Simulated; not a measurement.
MgI2: the effect of target pressure

Crystal: MgI2.

```
CELL_PARAMETERS angstrom
4.14000 0.00000 0.00000
-2.07000 3.58535 0.00000
0.00000 0.00000 6.88000
ATOMIC_POSITIONS crystal
I 0.66667 0.33333 0.75000
I 0.33333 0.66667 0.25000
Mg 0.00000 0.00000 0.00000
```

Alike in all runs:

- Program: an electronic-structure code
- Task: relaxation of cell and atoms
- Functional: PBEsol
- Potentials or basis: built-in PAW
- Cutoff: 420 eV (not typed: the program's choice for these potentials)
- k mesh: 8 × 8 × 4
- Occupations: fermi-dirac, width 0.05 eV
- Spin: no spin polarisation

Each run relaxes the cell or the atoms first.

**Question.** One run gave: relaxed volume 30.86 Å³/atom; gap on the mesh 3.34 eV. Which target pressure did it use?
A. 10 GPa
B. 5 GPa
C. 2 GPa
D. 0 GPa
E. 30 GPa

**Answer.** C.

```tsv
target pressure	relaxed volume (Å³/atom)	gap on the mesh (eV)
0 GPa	34.65	3.55
2 GPa	30.86	3.34
5 GPa	28.42	3.24
10 GPa	25.99	3.00
20 GPa	23.09	2.62
30 GPa	21.27	2.29
```

Caveats: the plane-wave basis is chosen anew once the cell has moved, so the energies of steps on either side of that aren't comparable; spin-orbit coupling is left out, which moves the levels of the heavy elements; this functional lacks dispersion, which binds the layers, so the pressure and a relaxed spacing across them are unreliable; the PAW data sets come from PBE, with cores solved anew for the run's functional, which leaves a small shift of forces and pressure; the volume moved by over 15 % (some runs).

A k mesh can miss the band edges.

Run times: 6 timed runs behind this (PBEsol cell relaxation; inputs of 3 atoms) needed 16 to 26 s of wall time each (median 20 s), on 2 threads of Arm Neoverse V1. Launch command: `dft run input.yaml --threads 2 --pin off --max-ram 5632MiB --backend cpu --events-out ev --progress --plain --runs-dir out`. The hosts were shared with other jobs. The program was a development build.
